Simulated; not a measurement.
# GeCN+ (triplet): inputs that go wrong

3 inputs are run for GeCN+ (triplet) as typed; the log has to tell whether the result can be used and what must change.

Computed with an electronic-structure code, Gaussian basis. Level: the settings change from run to run.

25 further runs of the same task are left out: 1 for a known fault of the program, 12 that didn't finish, 12 set aside as unsound or not needed. Runs told in other sessions of the task aren't counted.

## Step 1: What is computed

The geometry is a PBE0/def2-TZVP stationary point (not a proven minimum) of the parent state, kept for this charge and spin. No spin-orbit coupling is included. The filled d shell of Ge may be among the frozen orbitals whatever the setting's name suggests.

3 atoms, charge 1, spin multiplicity 3.

Atoms are counted from 1 here; the program's logs count them from 0.

Bond lengths: C1–Ge2 1.810 Å, Ge2–N3 1.679 Å. Angles: C1–Ge2–N3 180.0°.

## Step 2: Input 1

File in.yaml:

```yaml
crystal:
  periodic: [false, false, false]
  atoms:
    - {symbol: C, position_ang: [0.000000, 0.000000, 1.766200]}
    - {symbol: Ge, position_ang: [0.000000, 0.000000, -0.043800]}
    - {symbol: N, position_ang: [0.000000, 0.000000, -1.722400]}
basis:
  gaussian: {orbitals: STO-3G}
total_charge: 1
magnetization: {spin_polarized: false, initial_magnetization: 2}
correlation: {method: sc_nevpt2, electrons: all, active_space: {window: {electrons: 2, orbitals: 4}}}
scf: {lower_state_search: light}
output: {forces: true}
```

Started as:

```
$ dft run in.yaml --threads 1 --pin off --events-out ev --progress --plain --max-ram 2393MiB
```

Standard output:

```text
Functional definition: HF
  name "HF"
  cite "Fock, Z. Phys. 61, 126 (1930) doi:10.1007/BF01340294"
  parent pbe
  exchange = exact_x
  correlation = 0
308 factors; integrals over basis functions are off by at most 3.7e-5 eV
mean field evaluation 1: about -58272.9394 eV, gradient 6.0e1 eV
mean field evaluation 2: about -58272.9670 eV, gradient 6.0e1 eV
mean field evaluation 4: about -58286.9050 eV, gradient 3.6e1 eV
mean field evaluation 8: about -58293.9305 eV, gradient 1.5e1 eV
mean field evaluation 16: about -58295.7060 eV, gradient 6.4e-2 eV
mean field evaluation 32: about -58295.6988 eV, gradient 1.0e-4 eV
mean field evaluation 64: about -58293.0991 eV, gradient 1.9e1 eV
mean field evaluation 96: about -58292.7569 eV, gradient 7.9e0 eV
mean field evaluation 128: about -58295.7041 eV, gradient 3.9e-3 eV
mean field evaluation 160: about -58295.9106 eV, gradient 1.0e0 eV
mean field evaluation 192: about -58294.7659 eV, gradient 6.0e0 eV
mean field evaluation 224: about -58292.9810 eV, gradient 7.1e0 eV
mean field evaluation 256: about -58296.3941 eV, gradient 1.0e0 eV
mean field evaluation 288: about -58295.0881 eV, gradient 2.9e-6 eV
mean field -58296.43131659 eV, -2142.3543361442 hartree, gradient 2.4e-6 eV, S^2 2.000000; 20 other end points of the search recorded, 0 dependent functions left out
reference -58296.43131659 eV, -2142.3543361442 hartree; 23, 21 occupied and 5, 7 virtual orbitals, 308 factors
state -58296.43136901 eV, -2142.3543380707 hartree
state -58296.43136901 eV, -2142.3543380707 hartree; corrected -58300.39695442 eV, -2142.5000706466 hartree
state -58296.43136899 eV, -2142.3543380698 hartree
state -58296.43136899 eV, -2142.3543380698 hartree; corrected -58300.39695440 eV, -2142.5000706458 hartree
state -58296.43136901 eV, -2142.3543380707 hartree; corrected -58300.39695442 eV, -2142.5000706466 hartree
state -58296.43131659 eV, -2142.3543361442 hartree
state -58296.43131659 eV, -2142.3543361442 hartree; corrected -58300.45193530 eV, -2142.5020911567 hartree
state -58296.43131659 eV, -2142.3543361442 hartree; corrected -58300.45193530 eV, -2142.5020911567 hartree
state -58296.04432252 eV, -2142.3401143746 hartree
state -58296.04432252 eV, -2142.3401143746 hartree; corrected -58299.36441728 eV, -2142.4621256066 hartree
state -58296.43131659 eV, -2142.3543361442 hartree; corrected -58300.45193530 eV, -2142.5020911567 hartree
state -58295.72291806 eV, -2142.3283029783 hartree
state -58295.72291806 eV, -2142.3283029783 hartree; corrected -58300.17932870 eV, -2142.4920730489 hartree
state -58296.43131659 eV, -2142.3543361442 hartree; corrected -58300.45193530 eV, -2142.5020911567 hartree
the orbitals are reached from a further start. From the first start the search ends at -58296.43136899 eV, -2142.3543380698 hartree
WARN: 2 active orbitals are nearly empty or full. The corrections depend on them more than the energy does, and are more stable in an active space without them
the calculation of the forces begins
WARN: the results are in doubt because another end's mean lies 0.000 eV lower, and its corrected mean 0.055 eV higher
Error: an active orbital is full or empty, and SC-NEVPT2 has no forces then: leave it out of the active space
```

Run time: 40 s. Hardware: 1 thread of Arm Neoverse N1, shared host.

What is wrong: The run stopped with an error. It says: «an active orbital is full or empty, and SC-NEVPT2 has no forces then: leave it out of the active space». Cure: drop the forces, or choose an active space whose orbitals are all partly filled.

## Step 3: Input 2

File in.yaml:

```yaml
crystal:
  periodic: [false, false, false]
  atoms:
    - {symbol: C, position_ang: [0.000000, 0.000000, 1.766200]}
    - {symbol: Ge, position_ang: [0.000000, 0.000000, -0.043800]}
    - {symbol: N, position_ang: [0.000000, 0.000000, -1.722400]}
basis:
  gaussian: {orbitals: cc-pVDZ}
total_charge: 1
magnetization: {spin_polarized: false, initial_magnetization: 2}
hamiltonian: {xc: {name: PBE0}}
correlation: {method: bccd_t, electrons: outside_noble_gas}
scf: {max_iter: 3}
```

The command is unchanged.

Standard output:

```text
Error: invalid value for `basis.gaussian`: such a run doesn't read scf.max_iter; remove what it names
```

Wall time 0.03 s (1 thread of Arm Neoverse N1, shared host).

What is wrong: The run was refused. The input holds a key that the program doesn't read here. Fix: remove it or spell it as the reference does.

## Step 4: Input 3

File in.yaml:

```yaml
crystal:
  periodic: [false, false, false]
  atoms:
    - {symbol: C, position_ang: [0.000000, 0.000000, 1.766200]}
    - {symbol: Ge, position_ang: [0.000000, 0.000000, -0.043800]}
    - {symbol: N, position_ang: [0.000000, 0.000000, -1.722400]}
basis:
  gaussian: {orbitals: def2-mTZVP}
total_charge: 1
magnetization: {spin_polarized: false, initial_magnetization: 2}
correlation: {method: fic_mrcisd_q, electrons: outside_noble_gas, active_space: {window: {electrons: 4, orbitals: 4}, states: [{multiplicity: 3, irrep: E1u, weights: [1]}]}}
```

Same command.

Standard output:

```text
Functional definition: HF
  name "HF"
  cite "Fock, Z. Phys. 61, 126 (1930) doi:10.1007/BF01340294"
  parent pbe
  exchange = exact_x
  correlation = 0
1103 factors; integrals over basis functions are off by at most 1.7e-7 eV
mean field evaluation 1: about -58946.5073 eV, gradient 7.5e1 eV
mean field evaluation 2: about -58946.5086 eV, gradient 7.5e1 eV
mean field evaluation 4: about -58962.2210 eV, gradient 2.5e1 eV
mean field evaluation 8: about -58966.0931 eV, gradient 2.1e0 eV
mean field evaluation 16: about -58967.1709 eV, gradient 1.6e0 eV
mean field evaluation 32: about -58967.9003 eV, gradient 3.4e0 eV
mean field evaluation 64: about -58967.1124 eV, gradient 1.8e0 eV
mean field evaluation 96: about -58968.3654 eV, gradient 1.0e-6 eV
mean field evaluation 128: about -58966.6384 eV, gradient 1.8e-1 eV
mean field evaluation 160: about -58960.8297 eV, gradient 2.6e1 eV
mean field evaluation 192: about -58968.3095 eV, gradient 1.1e-1 eV
mean field evaluation 224: about -58968.5798 eV, gradient 1.8e0 eV
mean field evaluation 256: about -58966.0466 eV, gradient 8.8e0 eV
mean field evaluation 288: about -58967.2256 eV, gradient 1.2e-1 eV
mean field evaluation 320: about -58966.2127 eV, gradient 2.4e0 eV
mean field evaluation 352: about -58966.8253 eV, gradient 7.6e-1 eV
mean field -58968.59801674 eV, -2167.0560067638 hartree, gradient 2.2e-6 eV, S^2 2.000000; 24 other end points of the search recorded, 0 dependent functions left out
reference -58968.59801674 eV, -2167.0560067638 hartree; 23, 21 occupied and 51, 53 virtual orbitals, 1103 factors
Error: the irrep E1u is not accepted for these orbitals, which take A1, B1, B2, A2, or 1 to 4
```

Wall time 43 s (1 thread of Arm Neoverse N1, shared host).

What is wrong: The run stopped with an error. The symmetry label isn't among those of the (sub)group in which the program labels its orbitals. Cure: name an irrep that the log lists.

## Step 5: Summary

| input | level | ended | cause | time |
| --- | --- | --- | --- | --- |
| 1 | NEVPT2(2,4)/STO-3G | stopped by an error | an active orbital is full or empty, and SC-NEVPT2 has no forces then: leave it out of the active space | 40 s |
| 2 | BCCD(T)/cc-pVDZ | refused | the input holds a key that the program doesn't read here | 0.03 s |
| 3 | MRCISD+Q(4,4)/def2-mTZVP | stopped by an error | the symmetry label isn't among those of the (sub)group in which the program labels its orbitals | 43 s |

2 stopped by an error, 1 refused.
